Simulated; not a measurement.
# BeSe+ (quartet): wB97M-V, B2PLYP over a scan of the distance Se1–Be2, cc-pVDZ, part 2 of 2

Gaussian basis; cc-pVDZ, all electrons in the functionals, frozen cores in the correlation of double hybrids and RPA. Earlier steps stand in the parts before.

## (13) B2PLYP, 1.897 Å

The input, in.yaml:

```yaml
crystal:
  periodic: [false, false, false]
  atoms:
    - {symbol: Se, position_ang: [0.000000, 0.000000, 0.000000]}
    - {symbol: Be, position_ang: [0.000000, 0.000000, 1.897000]}
basis:
  gaussian: {orbitals: cc-pVDZ}
total_charge: 1
magnetization: {spin_polarized: true, initial_magnetization: 3}
hamiltonian: {xc: {name: B2PLYP}}
correlation: {electrons: outside_noble_gas}
```

Launch:

```sh
dft run in.yaml --threads 1 --pin off --events-out ev --progress --plain --max-ram 2393MiB
```

Standard output, shortened:

```text
Functional definition: B2PLYP
  name "B2PLYP"
  cite "Grimme, J. Chem. Phys. 124, 034108 (2006) doi:10.1063/1.2148954"
  cite "Becke, Phys. Rev. A 38, 3098 (1988) doi:10.1103/PhysRevA.38.3098"
  cite "Lee, Yang & Parr, Phys. Rev. B 37, 785 (1988) doi:10.1103/PhysRevB.37.785"
[...]
458 factors; integrals over basis functions are off by at most 9.6e-4 eV
[...]
mean field -65725.60131672 eV, -2415.3712979769 hartree, gradient 3.1e-6 eV, S^2 3.754164; 0 other end points of the search recorded, 0 dependent functions left out
15 core orbitals not correlated: weight in the atoms' cores, before any rotation towards them, 1.000 or more for the frozen orbitals, at most 0.000 for the correlated occupied ones
reference -65725.60142724 eV, -2415.3713020382 hartree; 5, 2 occupied and 21, 24 virtual orbitals, 458 factors
second order -2.71919650 eV of doubles, -0.00000000 eV of singles
Total energy: -65726.33561029 eV, -2415.3982827678 hartree
```

Run time: 1.4 s. Hardware: 1 thread of AMD EPYC 7B13, shared host.

From the report: ⟨S²⟩ of the determinant 3.754 (pure quartet: 3.75).

## (14) B2PLYP, 2.097 Å

Changes to in.yaml since step 13:

```diff
@@ -4,3 +4,3 @@
     - {symbol: Se, position_ang: [0.000000, 0.000000, 0.000000]}
-    - {symbol: Be, position_ang: [0.000000, 0.000000, 1.897000]}
+    - {symbol: Be, position_ang: [0.000000, 0.000000, 2.097000]}
 basis:
```

Same command.

Standard output, shortened:

```text
Functional definition: B2PLYP
  name "B2PLYP"
  cite "Grimme, J. Chem. Phys. 124, 034108 (2006) doi:10.1063/1.2148954"
  cite "Becke, Phys. Rev. A 38, 3098 (1988) doi:10.1103/PhysRevA.38.3098"
  cite "Lee, Yang & Parr, Phys. Rev. B 37, 785 (1988) doi:10.1103/PhysRevB.37.785"
[...]
458 factors; integrals over basis functions are off by at most 7.6e-4 eV
[...]
mean field -65726.27337007 eV, -2415.3959954818 hartree, gradient 1.4e-6 eV, S^2 3.755284; 0 other end points of the search recorded, 0 dependent functions left out
15 core orbitals not correlated: weight in the atoms' cores, before any rotation towards them, 1.000 or more for the frozen orbitals, at most 0.000 for the correlated occupied ones
reference -65726.27348061 eV, -2415.3959995441 hartree; 5, 2 occupied and 21, 24 virtual orbitals, 458 factors
second order -2.73855461 eV of doubles, -0.00000000 eV of singles
Total energy: -65727.01289035 eV, -2415.4231723510 hartree
```

Run time: 1.4 s. Hardware: 1 thread of AMD EPYC 7B13, shared host.

From the report: ⟨S²⟩ of the determinant 3.755 (pure quartet: 3.75).

## (15) B2PLYP, 2.340 Å

Changes to in.yaml since step 14:

```diff
@@ -4,3 +4,3 @@
     - {symbol: Se, position_ang: [0.000000, 0.000000, 0.000000]}
-    - {symbol: Be, position_ang: [0.000000, 0.000000, 2.097000]}
+    - {symbol: Be, position_ang: [0.000000, 0.000000, 2.339800]}
 basis:
```

Same command.

Standard output, shortened:

```text
Functional definition: B2PLYP
  name "B2PLYP"
  cite "Grimme, J. Chem. Phys. 124, 034108 (2006) doi:10.1063/1.2148954"
  cite "Becke, Phys. Rev. A 38, 3098 (1988) doi:10.1103/PhysRevA.38.3098"
  cite "Lee, Yang & Parr, Phys. Rev. B 37, 785 (1988) doi:10.1103/PhysRevB.37.785"
[...]
459 factors; integrals over basis functions are off by at most 9.0e-4 eV
[...]
mean field -65726.45007918 eV, -2415.4024894219 hartree, gradient 3.9e-6 eV, S^2 3.758303; 0 other end points of the search recorded, 0 dependent functions left out
15 core orbitals not correlated: weight in the atoms' cores, before any rotation towards them, 1.000 or more for the frozen orbitals, at most 0.000 for the correlated occupied ones
reference -65726.45019147 eV, -2415.4024935486 hartree; 5, 2 occupied and 21, 24 virtual orbitals, 459 factors
second order -2.76008043 eV of doubles, -0.00000000 eV of singles
Total energy: -65727.19541319 eV, -2415.4298799415 hartree
```

It took 1.4 s on 1 thread of AMD EPYC 7B13, shared host.

From the report: ⟨S²⟩ of the determinant 3.758 (pure quartet: 3.75).

## (16) B2PLYP, 2.560 Å

Changes to in.yaml since step 15:

```diff
@@ -4,3 +4,3 @@
     - {symbol: Se, position_ang: [0.000000, 0.000000, 0.000000]}
-    - {symbol: Be, position_ang: [0.000000, 0.000000, 2.339800]}
+    - {symbol: Be, position_ang: [0.000000, 0.000000, 2.560000]}
 basis:
```

Launched as before.

Standard output, shortened:

```text
Functional definition: B2PLYP
  name "B2PLYP"
  cite "Grimme, J. Chem. Phys. 124, 034108 (2006) doi:10.1063/1.2148954"
  cite "Becke, Phys. Rev. A 38, 3098 (1988) doi:10.1103/PhysRevA.38.3098"
  cite "Lee, Yang & Parr, Phys. Rev. B 37, 785 (1988) doi:10.1103/PhysRevB.37.785"
[...]
456 factors; integrals over basis functions are off by at most 1.1e-3 eV
[...]
mean field -65726.35564064 eV, -2415.3990188697 hartree, gradient 5.4e-6 eV, S^2 3.763220; 0 other end points of the search recorded, 0 dependent functions left out
15 core orbitals not correlated: weight in the atoms' cores, before any rotation towards them, 1.000 or more for the frozen orbitals, at most 0.000 for the correlated occupied ones
reference -65726.35575614 eV, -2415.3990231142 hartree; 5, 2 occupied and 21, 24 virtual orbitals, 456 factors
second order -2.77082853 eV of doubles, -0.00000000 eV of singles
Total energy: -65727.10387985 eV, -2415.4265161533 hartree
```

Run time: 1.5 s. Hardware: 1 thread of AMD EPYC 7B13, shared host.

From the report: ⟨S²⟩ of the determinant 3.763 (pure quartet: 3.75).

From 2.340 Å: +0.092 eV.

## (17) B2PLYP, 2.793 Å

Changes to in.yaml since step 16:

```diff
@@ -4,3 +4,3 @@
     - {symbol: Se, position_ang: [0.000000, 0.000000, 0.000000]}
-    - {symbol: Be, position_ang: [0.000000, 0.000000, 2.560000]}
+    - {symbol: Be, position_ang: [0.000000, 0.000000, 2.793000]}
 basis:
```

Same command.

Standard output, shortened:

```text
Functional definition: B2PLYP
  name "B2PLYP"
  cite "Grimme, J. Chem. Phys. 124, 034108 (2006) doi:10.1063/1.2148954"
  cite "Becke, Phys. Rev. A 38, 3098 (1988) doi:10.1103/PhysRevA.38.3098"
  cite "Lee, Yang & Parr, Phys. Rev. B 37, 785 (1988) doi:10.1103/PhysRevB.37.785"
[...]
456 factors; integrals over basis functions are off by at most 9.9e-4 eV
[...]
mean field -65726.16395020 eV, -2415.3919743758 hartree, gradient 1.2e-6 eV, S^2 3.770349; 2 other end points of the search recorded, 0 dependent functions left out
15 core orbitals not correlated: weight in the atoms' cores, before any rotation towards them, 1.000 or more for the frozen orbitals, at most 0.000 for the correlated occupied ones
reference -65726.16406977 eV, -2415.3919787699 hartree; 5, 2 occupied and 21, 24 virtual orbitals, 456 factors
second order -2.77101967 eV of doubles, -0.00000000 eV of singles
Total energy: -65726.91224508 eV, -2415.4194737054 hartree
```

It took 1.5 s on 1 thread of AMD EPYC 7B13, shared host.

From the report: ⟨S²⟩ of the determinant 3.770 (pure quartet: 3.75).

From 2.340 Å: +0.283 eV.

## (18) B2PLYP, 3.306 Å

Changes to in.yaml since step 17:

```diff
@@ -4,3 +4,3 @@
     - {symbol: Se, position_ang: [0.000000, 0.000000, 0.000000]}
-    - {symbol: Be, position_ang: [0.000000, 0.000000, 2.793000]}
+    - {symbol: Be, position_ang: [0.000000, 0.000000, 3.306000]}
 basis:
```

The command is unchanged.

Standard output, shortened:

```text
Functional definition: B2PLYP
  name "B2PLYP"
  cite "Grimme, J. Chem. Phys. 124, 034108 (2006) doi:10.1063/1.2148954"
  cite "Becke, Phys. Rev. A 38, 3098 (1988) doi:10.1103/PhysRevA.38.3098"
  cite "Lee, Yang & Parr, Phys. Rev. B 37, 785 (1988) doi:10.1103/PhysRevB.37.785"
[...]
456 factors; integrals over basis functions are off by at most 6.9e-4 eV
[...]
mean field -65725.71081267 eV, -2415.3753218787 hartree, gradient 2.2e-6 eV, S^2 3.784509; 2 other end points of the search recorded, 0 dependent functions left out
15 core orbitals not correlated: weight in the atoms' cores, before any rotation towards them, 1.000 or more for the frozen orbitals, at most 0.000 for the correlated occupied ones
reference -65725.71093894 eV, -2415.3753265191 hartree; 5, 2 occupied and 21, 24 virtual orbitals, 456 factors
second order -2.75671537 eV of doubles, -0.00000000 eV of singles
Total energy: -65726.45525209 eV, -2415.4026795228 hartree
```

Run time: 1.7 s. Hardware: 1 thread of AMD EPYC 7B13, shared host.

From the report: ⟨S²⟩ of the determinant 3.785 (pure quartet: 3.75).

From 2.340 Å: +0.740 eV.

## (19) B2PLYP, 3.704 Å

Changes to in.yaml since step 18:

```diff
@@ -4,3 +4,3 @@
     - {symbol: Se, position_ang: [0.000000, 0.000000, 0.000000]}
-    - {symbol: Be, position_ang: [0.000000, 0.000000, 3.306000]}
+    - {symbol: Be, position_ang: [0.000000, 0.000000, 3.704000]}
 basis:
```

Launched as before.

Standard output, shortened:

```text
Functional definition: B2PLYP
  name "B2PLYP"
  cite "Grimme, J. Chem. Phys. 124, 034108 (2006) doi:10.1063/1.2148954"
  cite "Becke, Phys. Rev. A 38, 3098 (1988) doi:10.1103/PhysRevA.38.3098"
  cite "Lee, Yang & Parr, Phys. Rev. B 37, 785 (1988) doi:10.1103/PhysRevB.37.785"
[...]
456 factors; integrals over basis functions are off by at most 3.4e-4 eV
[...]
mean field -65725.42899585 eV, -2415.3649653017 hartree, gradient 6.2e-6 eV, S^2 3.786220; 3 other end points of the search recorded, 0 dependent functions left out
15 core orbitals not correlated: weight in the atoms' cores, before any rotation towards them, 1.000 or more for the frozen orbitals, at most 0.000 for the correlated occupied ones
reference -65725.42912476 eV, -2415.3649700391 hartree; 5, 2 occupied and 21, 24 virtual orbitals, 456 factors
second order -2.75952051 eV of doubles, -0.00000000 eV of singles
Total energy: -65726.17419530 eV, -2415.3923508764 hartree
```

Wall time 1.7 s (1 thread of AMD EPYC 7B13, shared host).

From the report: ⟨S²⟩ of the determinant 3.786 (pure quartet: 3.75).

From 2.340 Å: +1.021 eV.

## (20) B2PLYP, 4.281 Å

Changes to in.yaml since step 19:

```diff
@@ -4,3 +4,3 @@
     - {symbol: Se, position_ang: [0.000000, 0.000000, 0.000000]}
-    - {symbol: Be, position_ang: [0.000000, 0.000000, 3.704000]}
+    - {symbol: Be, position_ang: [0.000000, 0.000000, 4.281000]}
 basis:
```

Same command.

Standard output, shortened:

```text
Functional definition: B2PLYP
  name "B2PLYP"
  cite "Grimme, J. Chem. Phys. 124, 034108 (2006) doi:10.1063/1.2148954"
  cite "Becke, Phys. Rev. A 38, 3098 (1988) doi:10.1103/PhysRevA.38.3098"
  cite "Lee, Yang & Parr, Phys. Rev. B 37, 785 (1988) doi:10.1103/PhysRevB.37.785"
[...]
456 factors; integrals over basis functions are off by at most 2.3e-4 eV
[...]
mean field -65725.15215232 eV, -2415.3547914897 hartree, gradient 2.8e-6 eV, S^2 3.777680; 5 other end points of the search recorded, 0 dependent functions left out
15 core orbitals not correlated: weight in the atoms' cores, before any rotation towards them, 1.000 or more for the frozen orbitals, at most 0.000 for the correlated occupied ones
reference -65725.15228566 eV, -2415.3547963897 hartree; 5, 2 occupied and 21, 24 virtual orbitals, 456 factors
second order -2.78748789 eV of doubles, -0.00000000 eV of singles
Total energy: -65725.90490739 eV, -2415.3824547281 hartree
```

Wall time 1.9 s (1 thread of AMD EPYC 7B13, shared host).

From the report: ⟨S²⟩ of the determinant 3.778 (pure quartet: 3.75).

From 2.340 Å: +1.291 eV.

## (21) B2PLYP, 5.231 Å

Changes to in.yaml since step 20:

```diff
@@ -4,3 +4,3 @@
     - {symbol: Se, position_ang: [0.000000, 0.000000, 0.000000]}
-    - {symbol: Be, position_ang: [0.000000, 0.000000, 4.281000]}
+    - {symbol: Be, position_ang: [0.000000, 0.000000, 5.231000]}
 basis:
```

Same command.

Standard output, shortened:

```text
Functional definition: B2PLYP
  name "B2PLYP"
  cite "Grimme, J. Chem. Phys. 124, 034108 (2006) doi:10.1063/1.2148954"
  cite "Becke, Phys. Rev. A 38, 3098 (1988) doi:10.1103/PhysRevA.38.3098"
  cite "Lee, Yang & Parr, Phys. Rev. B 37, 785 (1988) doi:10.1103/PhysRevB.37.785"
[...]
456 factors; integrals over basis functions are off by at most 3.3e-4 eV
[...]
mean field -65724.94480178 eV, -2415.3471714978 hartree, gradient 4.5e-7 eV, S^2 3.762885; 3 other end points of the search recorded, 0 dependent functions left out
15 core orbitals not correlated: weight in the atoms' cores, before any rotation towards them, 1.000 or more for the frozen orbitals, at most 0.000 for the correlated occupied ones
reference -65724.94494301 eV, -2415.3471766878 hartree; 5, 2 occupied and 21, 24 virtual orbitals, 456 factors
second order -2.84137447 eV of doubles, -0.00000000 eV of singles
Total energy: -65725.71211412 eV, -2415.3753697060 hartree
```

It took 2.2 s on 1 thread of AMD EPYC 7B13, shared host.

From the report: ⟨S²⟩ of the determinant 3.763 (pure quartet: 3.75).

From 2.340 Å: +1.483 eV.

## (22) B2PLYP, 6.468 Å

Changes to in.yaml since step 21:

```diff
@@ -4,3 +4,3 @@
     - {symbol: Se, position_ang: [0.000000, 0.000000, 0.000000]}
-    - {symbol: Be, position_ang: [0.000000, 0.000000, 5.231000]}
+    - {symbol: Be, position_ang: [0.000000, 0.000000, 6.468000]}
 basis:
```

The command is unchanged.

Standard output, shortened:

```text
Functional definition: B2PLYP
  name "B2PLYP"
  cite "Grimme, J. Chem. Phys. 124, 034108 (2006) doi:10.1063/1.2148954"
  cite "Becke, Phys. Rev. A 38, 3098 (1988) doi:10.1103/PhysRevA.38.3098"
  cite "Lee, Yang & Parr, Phys. Rev. B 37, 785 (1988) doi:10.1103/PhysRevB.37.785"
[...]
456 factors; integrals over basis functions are off by at most 1.7e-4 eV
[...]
mean field -65724.89239709 eV, -2415.3452456609 hartree, gradient 2.5e-6 eV, S^2 3.756585; 5 other end points of the search recorded, 0 dependent functions left out
15 core orbitals not correlated: weight in the atoms' cores, before any rotation towards them, 1.000 or more for the frozen orbitals, at most 0.000 for the correlated occupied ones
reference -65724.89255473 eV, -2415.3452514540 hartree; 5, 2 occupied and 21, 24 virtual orbitals, 456 factors
second order -2.88184113 eV of doubles, -0.00000000 eV of singles
Total energy: -65725.67065183 eV, -2415.3738459951 hartree
```

Run time: 2.4 s. Hardware: 1 thread of AMD EPYC 7B13, shared host.

From the report: ⟨S²⟩ of the determinant 3.757 (pure quartet: 3.75).

From 2.340 Å: +1.525 eV.

## (23) B2PLYP, 7.806 Å

Changes to in.yaml since step 22:

```diff
@@ -4,3 +4,3 @@
     - {symbol: Se, position_ang: [0.000000, 0.000000, 0.000000]}
-    - {symbol: Be, position_ang: [0.000000, 0.000000, 6.468000]}
+    - {symbol: Be, position_ang: [0.000000, 0.000000, 7.806000]}
 basis:
```

Launched as before.

Standard output, shortened:

```text
Functional definition: B2PLYP
  name "B2PLYP"
  cite "Grimme, J. Chem. Phys. 124, 034108 (2006) doi:10.1063/1.2148954"
  cite "Becke, Phys. Rev. A 38, 3098 (1988) doi:10.1103/PhysRevA.38.3098"
  cite "Lee, Yang & Parr, Phys. Rev. B 37, 785 (1988) doi:10.1103/PhysRevB.37.785"
[...]
456 factors; integrals over basis functions are off by at most 1.7e-4 eV
[...]
mean field -65724.90678387 eV, -2415.3457743653 hartree, gradient 2.8e-6 eV, S^2 3.755389; 5 other end points of the search recorded, 0 dependent functions left out
15 core orbitals not correlated: weight in the atoms' cores, before any rotation towards them, 1.000 or more for the frozen orbitals, at most 0.000 for the correlated occupied ones
reference -65724.90694643 eV, -2415.3457803395 hartree; 5, 2 occupied and 21, 24 virtual orbitals, 456 factors
second order -2.90179003 eV of doubles, -0.00000000 eV of singles
Total energy: -65725.69042974 eV, -2415.3745728200 hartree
```

Wall time 2.4 s (1 thread of AMD EPYC 7B13, shared host).

From the report: ⟨S²⟩ of the determinant 3.755 (pure quartet: 3.75).

From 2.340 Å: +1.505 eV.

## (24) The comparison

The yardstick is full CI for this spin, exact in this basis with these frozen cores. It comes from earlier runs at the same points. Energies in eV, counted from 2.340 Å; blanks weren't run or aren't comparable.

```
  level  1.897 Å  2.097 Å  2.340 Å  2.560 Å  2.793 Å  3.306 Å  3.704 Å  4.281 Å  5.231 Å  6.468 Å  7.806 Å
    FCI    0.913    0.199    0.000    0.093    0.295    0.794    1.119    1.456    1.714    1.781    1.794
wB97M-V    0.838    0.181    0.000    0.084    0.267    0.718    1.011    1.314    1.587    1.702    1.735
 B2PLYP    0.860    0.183    0.000    0.092    0.283    0.740    1.021    1.291    1.483    1.525    1.505
```

Largest miss and mean time a point (FCI took 2.8 min a point; shared hosts):

```
  level  largest miss (eV)    where  time a point
wB97M-V             -0.143  4.281 Å         7.9 s
 B2PLYP             -0.289  7.806 Å         1.8 s
```

## (25) What came out

This closing draws on all 2 parts.

| quantity | value |
| --- | --- |
| span of the FCI curve | 1.794 eV |
| largest miss, wB97M-V | -0.143 eV (4.281 Å) |
| largest miss, B2PLYP | -0.289 eV (7.806 Å) |

Of the functionals, wB97M-V keep the smallest largest miss at the points compared (at most 0.143 eV) and B2PLYP strays most (0.289 eV, at 7.806 Å). Functionals and the yardstick converge differently with the basis, so part of each miss in cc-pVDZ is the basis.
